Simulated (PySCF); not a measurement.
**A diatomic session: HI**

What are the lowest state that PBE0 finds, the bond length, vibrational wavenumber and bond energy of HI, and how much do these hang on the method?

The runs use PySCF 2.14.0; H cc-pVTZ, I cc-pVTZ-PP with ECP28, scalar-relativistic core potentials.

**1. Set-up**

A driver script around PySCF takes these settings:

| Quantity | Value |
| --- | --- |
| atoms | H, I |
| charge | 0 |
| basis | H cc-pVTZ, I cc-pVTZ-PP with ECP28 |
| Hamiltonian | scalar-relativistic core potentials |
| basis functions | 53 |
| electrons treated | 26 |
| masses in u | 1.0078, 126.9045 |
| levels | PBE0, PBE, r²SCAN, M06-L, B97-3, M06-2X, HSE06, HF, MP2, SCS-MP2, CCSD, CCSD(T) |
| grid | 80 radial by 434 angular points |
| occupations | held fixed by the projection of orbital angular momentum |
| dissociation limit | H + I, each in its ground configuration |
| starting distance in angstrom | 1.630 |
| values of 2S to try | 0, 2 |

Command:

```
OMP_NUM_THREADS=1 python dia.py task.json out
```

After this run come: First curve: PBE0; Higher solutions at PBE0; PBE (GGA); r²SCAN (meta-GGA); M06-L (meta-GGA); B97-3 (global hybrid GGA); M06-2X (hybrid meta-GGA); HSE06; RHF; Correlated methods on the Hartree–Fock reference.

Before running it: what results should come out? Wanted: for each run, Re; ωe; De; μ.

As calculated:

Lowest PBE0 solution found, without spin–orbit coupling: ¹Σ⁺ (singlet), closed shell. The other levels ran on it alone.

| level | Re (Å) | ωe (cm⁻¹) | De (eV) | μ (D) |
| --- | --- | --- | --- | --- |
| RHF | 1.603 | 2444 | 2.26 | -0.59 |
| RHF-MP2 | 1.601 | 2418 | 3.36 | n/a |
| RHF-SCS-MP2 | 1.604 | 2395 | 3.37 | n/a |
| RHF-CCSD | 1.608 | 2359 | 3.35 | n/a |
| RHF-CCSD(T) | 1.610 | 2342 | 3.41 | n/a |
| PBE | 1.630 | 2245 | 3.41 | -0.48 |
| r²SCAN | 1.617 | 2313 | 3.40 | -0.54 |
| M06-L | 1.620 | 2318 | 3.39 | -0.46 |
| PBE0 | 1.616 | 2333 | 3.35 | -0.53 |
| B97-3 | 1.616 | 2330 | 3.31 | -0.50 |
| HSE06 | 1.618 | 2324 | 3.35 | -0.52 |
| M06-2X | 1.612 | 2355 | 3.09 | -0.53 |
| measured | 1.60916 | 2309.014 | n/a | n/a |

De is counted to H + I in their ground configurations. A positive dipole means H(−)I(+).

Measured values: Huber and Herzberg, Constants of Diatomic Molecules, 1979.

Differences from the measured constants:

| level | Re (mÅ) | ωe (%) |
| --- | --- | --- |
| RHF | -6 | +5.8 |
| RHF-MP2 | -8 | +4.7 |
| RHF-SCS-MP2 | -5 | +3.7 |
| RHF-CCSD | -1 | +2.2 |
| RHF-CCSD(T) | +1 | +1.4 |
| PBE | +21 | -2.8 |
| r²SCAN | +8 | +0.2 |
| M06-L | +11 | +0.4 |
| PBE0 | +7 | +1.0 |
| B97-3 | +7 | +0.9 |
| HSE06 | +9 | +0.7 |
| M06-2X | +3 | +2.0 |

What this shows: Against the measured constants, the bond length is nearest at RHF-CCSD and RHF-CCSD(T) (1 mÅ off) and farthest at PBE (+21 mÅ); the wavenumber is nearest at r²SCAN (+0.2 %) and farthest at RHF (+5.8 %). Hartree–Fock makes the bond too short and too stiff against this reference, as it mostly does. PBE gives a bond that is too long and too soft, as GGAs tend to. Among the levels with a De in the table, it runs from 2.26 eV (RHF) to 3.41 eV (PBE).

Correlated steps freeze 4 core orbitals. These are scalar-relativistic numbers at best; spin–orbit coupling would shift them, the dissociation energy most.

**Sources of the measured values.**

Huber and Herzberg, Constants of Diatomic Molecules, 1979 reports, for the gas: bond length Re 1.60916 Å; harmonic wavenumber ωe 2309.01 cm⁻¹.
